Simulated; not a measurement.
# In: response to strain

In is deformed so: equal xy, yz and zx engineering shear strains of +2 %. What stress and forces result, by LAPW, PAW and all-electron datasets made for the crystal?

Computed with an electronic-structure code (DFT LDA, scalar-relativistic, unless a step's input says otherwise).

**1. Starting point**

Symmetry: I4/mmm, No. 139, tetragonal system. Conventional cell: a = 3.252 Å, b = 3.252 Å, c = 4.948 Å, α = 90.00°, β = 90.00°, γ = 90.00°. In (site symmetry 4/mmm) has 12 In at 3.25 to 3.38 Å as nearest neighbours.

As a file:

```xyz
1
Lattice="-1.6262 1.6261 2.4739 1.6262 -1.6261 2.4739 1.6262 1.6261 -2.4739" Properties=species:S:1:pos:R:3 pbc="T T T"
In    0.0000    0.0000    0.0000
```

**2. After the deformation**

Space group I4/mmm before, C2/m after.

**3. Full-potential LAPW**

File input.yaml:

```yaml
crystal:
  lattice:
    - [-1.585149, 1.634628, 2.47395]
    - [1.634628, -1.585149, 2.47395]
    - [1.617672, 1.617672, -2.441427]
  atoms:
    - { symbol: In, position: [0.0, 0.0, 0.0] }
kpoints:
  mp_grid: { grid: [12, 12, 14] }
  band_path:
    path:
      - [0.0, 0.0, 0.0]
      - [0.5, 0.5, -0.5]
      - [0.7784861318, 0.2215138682, -0.5]
      - [0.2215138682, -0.2215138682, -0.5]
      - [0.0, 0.0, -0.5]
      - [0.0, 0.0, 0.0]
      - [0.5, -0.5, 0.0]
      - [0.5, 0.0, -0.5]
      - [0.0, 0.0, 0.0]
    npoints: 5
scf:
  occupations: { method: fermi_dirac, width: 0.05 }
hamiltonian:
  xc: lda
  pseudopotentials: { kind: all_electron, lapw: { basis_error: 0.001 } }
output:
  forces: true
  stress: true
  eigenvalues: true
```

The run is started by

```sh
$ dft run input.yaml --threads 1 --pin off --max-ram 3072MiB --backend cpu --events-out ev --progress --plain --runs-dir out
```

What it wrote, shortened:

```text
LAPW: plane waves up to 6.855 Å⁻¹, error target 1.0e-3 eV per atom; small_component_spin mean_spin; In in spheres of 1.626 Å, 21 of its electrons in bands, Dirac shells []
[...]
Pseudopotentials: kind: all_electron
Pseudopotential: In, LAPW, valence charge 21, Koelling and Harmon's equation, gaussian nucleus
Functional definition: SPW92
[...]
Crystal: 1 atoms, lattice volume = 26.160 Å³
Basis set: ecut = 179.04767012569818 eV, 145 PW (Γ), exchange–correlation at level 2
Bands: 15, of which v1, the nominal top of the filled ones, is band 11 counted from 1 (10 counted from 0)
Symmetry: 4 space group operations
Space group: C2/m (ITA 12), of the structure as read, at distance tolerance 3.0e-5 Å
k-points: 554 of 2016
[...]
SCF iter   1: F=—  HF=-159905.477905 eV  |F-HF|=—  |Δ(HF+E_count)|=         —  Δρ=5.79e-3  dr2=6.21e-3  ethr=2.93e-5  ⟨swp⟩=3.6  Hψ=60316  notcnv=0
[...]
SCF iter   7: F=-159905.443528 eV  HF=-159905.443528 eV  |F-HF|=3.03e-9  |Δ(HF+E_count)|=   3.75e-9  Δρ=1.27e-5  dr2=6.21e-8  ethr=3.15e-9  ⟨swp⟩=2.0  Hψ=23608  notcnv=0
[...]
NSCF: frozen V_eff on 41 k-points
SCF converged after 7 iterations
Free energy (F): -159905.443528 eV
[...]
E sigma→0 (E₀):  -159905.441863 eV
Entropy (-TS):   -0.003330 eV (-3.330 meV/atom)
Fermi energy:    13.151054 eV
[...]
--- Forces (eV/Å), atoms counted from 1 ---
  atom   1  In     0.00000000     0.00000000     0.00000000
[...]
--- Stress (GPa, compression-positive) ---
       -2.585002      -0.382082       0.213039
       -0.382082      -2.585002       0.213039
        0.213039       0.213039      -2.371404
  P = ⅓ Tr σ = -2.5138 GPa (-25.138 kbar)
--- Band table (eV; the first three rows and the last of 554) ---
  k-point 0: bands = ["-101.8746", "-60.4670", "-60.4610", "-60.4596", "-1.4243", "-1.3221", "-1.3066", "-1.2283", "-1.1243", "3.5988", "23.3238", "23.4794", "24.0530", "24.9573", "26.8973"]
[...]
```

Run time: 36 s. Hardware: 1 thread of Arm Neoverse V2, shared host; peak memory 0.56 GiB.

Result: pressure -2.51 GPa; no gap.

**4. PAW with frozen cores**

File input.yaml:

```yaml
crystal:
  lattice:
    - [-1.585149, 1.634628, 2.47395]
    - [1.634628, -1.585149, 2.47395]
    - [1.617672, 1.617672, -2.441427]
  atoms:
    - { symbol: In, position: [0.0, 0.0, 0.0] }
kpoints:
  mp_grid: { grid: [12, 12, 14] }
scf:
  occupations: { method: fermi_dirac, width: 0.05 }
hamiltonian:
  xc: lda
  pseudopotentials: { kind: paw }
output:
  forces: true
  stress: true
  eigenvalues: true
  efg: { contact_densities: true }
```

The run is started by

```sh
$ dft run input.yaml --threads 1 --pin off --max-ram 3072MiB --backend cpu --events-out ev --progress --plain --runs-dir out
```

What it wrote, shortened:

```text
In: output.efg is read without spin–orbit coupling, which moves field gradients at and beside such atoms by some per cent and up to a factor of two; PAW files take it under magnetization.noncollinear and magnetization.spin_orbit
[...]
Pseudopotentials: kind: paw
Pseudopotential: In, paw, valence charge 13, recommended cutoff 420 eV (normal)
[... 1 set-up line as earlier in the session ...]
[...]
Crystal: 1 atoms, lattice volume = 26.160 Å³
Basis set: ecut = 420 eV, 527 PW (Γ)
Bands: 11, of which v1, the nominal top of the filled ones, is band 7 counted from 1 (6 counted from 0)
[... 2 set-up lines as earlier in the session ...]
k-points: 554 of 2016
[...]
SCF iter   1: F=—  HF=-5457.154575 eV  |F-HF|=—  |Δ(HF+E_count)|=         —  Δρ=7.17e-3  dr2=7.59e-3  ethr=1.77e-3  ⟨swp⟩=5.5  Hψ=36952  notcnv=0
[...]
SCF converged after 6 iterations
Free energy (F): -5457.150639 eV
[...]
E sigma→0 (E₀):  -5457.148974 eV
Entropy (-TS):   -0.003329 eV (-3.329 meV/atom)
Fermi energy:    9.863127 eV
[...]
--- Forces (eV/Å), atoms counted from 1 ---
  atom   1  In     0.00000000     0.00000000     0.00000000
[...]
--- Stress (GPa, compression-positive) ---
       -2.596557      -0.382598       0.213111
       -0.382598      -2.596557       0.213111
        0.213111       0.213111      -2.383495
  P = ⅓ Tr σ = -2.5255 GPa (-25.255 kbar)
--- PAW observables at the nuclei: V_zz in 10²¹ V/m², potentials from the cell's mean, atoms counted from 1 ---
  atom   1  In V_zz =    +1.749138   η = 0.4182   by run symmetry: allowed
            electrostatic potential = -7939.979080 V   contact ρ = 1128540.056646 e/Å³
--- Band table (eV; the first three rows and the last of 554) ---
  k-point 0: bands = ["-4.7193", "-4.6175", "-4.6022", "-4.5240", "-4.4197", "0.3117", "20.0365", "20.1924", "20.7653", "21.6758", "23.6080"]
[...]
```

It took 9 s on 1 thread of Arm Neoverse V2, shared host; peak memory 0.44 GiB.

This run gives: pressure -2.53 GPa; no gap; Vzz In 1.75 (η = 0.42) (10²¹ V/m²).

**5. Datasets made for this crystal**

input.yaml: that of step 4 with these lines changed.

```diff
@@ -13,3 +13,3 @@
   xc: lda
-  pseudopotentials: { kind: paw }
+  pseudopotentials: { kind: all_electron, datasets: crystal }
 output:
```

The run is started by

```sh
$ dft run input.yaml --threads 1 --pin off --max-ram 3072MiB --backend cpu --events-out ev --progress --plain --runs-dir out
```

What it wrote, shortened:

```text
[...]
In: output.efg is read without spin–orbit coupling, which moves field gradients at and beside such atoms by some per cent and up to a factor of two; PAW files take it under magnetization.noncollinear and magnetization.spin_orbit
[...]
[... 1 set-up line as earlier in the session ...]
Pseudopotential: In, paw, valence charge 13, recommended cutoff 260 eV (normal), Koelling and Harmon's equation, gaussian nucleus
[... 1 set-up line as earlier in the session ...]
[...]
Crystal: 1 atoms, lattice volume = 26.160 Å³
Basis set: ecut = 260 eV, 265 PW (Γ)
Bands: 11, of which v1, the nominal top of the filled ones, is band 7 counted from 1 (6 counted from 0)
[... 2 set-up lines as earlier in the session ...]
k-points: 554 of 2016
[...]
In the spheres:  the bands' charges fall short by 2.5e-6 e at most (sound up to 1e-3)
Fermi energy:    13.151005 eV
[...]
  The terms above E_closure are by the made datasets' own strengths, without shells solved beside the bands.
--- Forces (eV/Å), atoms counted from 1 ---
  atom   1  In    -0.00000000    -0.00000000     0.00000000
[...]
--- Stress (GPa, compression-positive) ---
       -2.586497      -0.382112       0.213051
       -0.382112      -2.586497       0.213051
        0.213051       0.213051      -2.373137
  P = ⅓ Tr σ = -2.5154 GPa (-25.154 kbar)
--- PAW observables at the nuclei: V_zz in 10²¹ V/m², potentials from the cell's mean, atoms counted from 1 ---
  atom   1  In V_zz =    +1.746537   η = 0.4264   by run symmetry: allowed
            electrostatic potential = -7936.011675 V   contact ρ = 1128454.678674 e/Å³
--- Band table (eV; the first three rows and the last of 554) ---
  k-point 0: bands = ["-1.4246", "-1.3223", "-1.3067", "-1.2283", "-1.1246", "3.5987", "23.3238", "23.4793", "24.0530"]
[...]
```

Run time: 33 s. Hardware: 1 thread of Arm Neoverse V2, shared host; peak memory 0.59 GiB.

This run gives: pressure -2.52 GPa; no gap; Vzz In 1.75 (η = 0.43) (10²¹ V/m²).

**6. Side by side**

Stress (GPa, compression positive):

```csv
method,xx,yy,zz,yz,xz,xy
LAPW,-2.59,-2.59,-2.37,0.21,0.21,-0.38
PAW,-2.60,-2.60,-2.38,0.21,0.21,-0.38
crystal datasets,-2.59,-2.59,-2.37,0.21,0.21,-0.38
```

```
          method  pressure (GPa)  Vzz In (10²¹ V/m²)  SCF cycles, all passes
            LAPW           -2.51                   –                       7
             PAW           -2.53                1.75                       6
crystal datasets           -2.52                1.75                       7
```

**7. Summary of results**

| quantity | value |
| --- | --- |
| pressure | LAPW -2.51, PAW -2.53, crystal datasets -2.52 GPa |
| largest shear or deviatoric stress (LAPW) | 0.38 GPa |

In words: The largest part of the stress beyond the pressure is 0.38 GPa in size, in the xy component. No run of the undeformed cell stands beside it, so the pressure holds what the given cell had before the change. PAW: stress within 0.01 GPa of LAPW. Crystal datasets: stress within 0.01 GPa of LAPW.
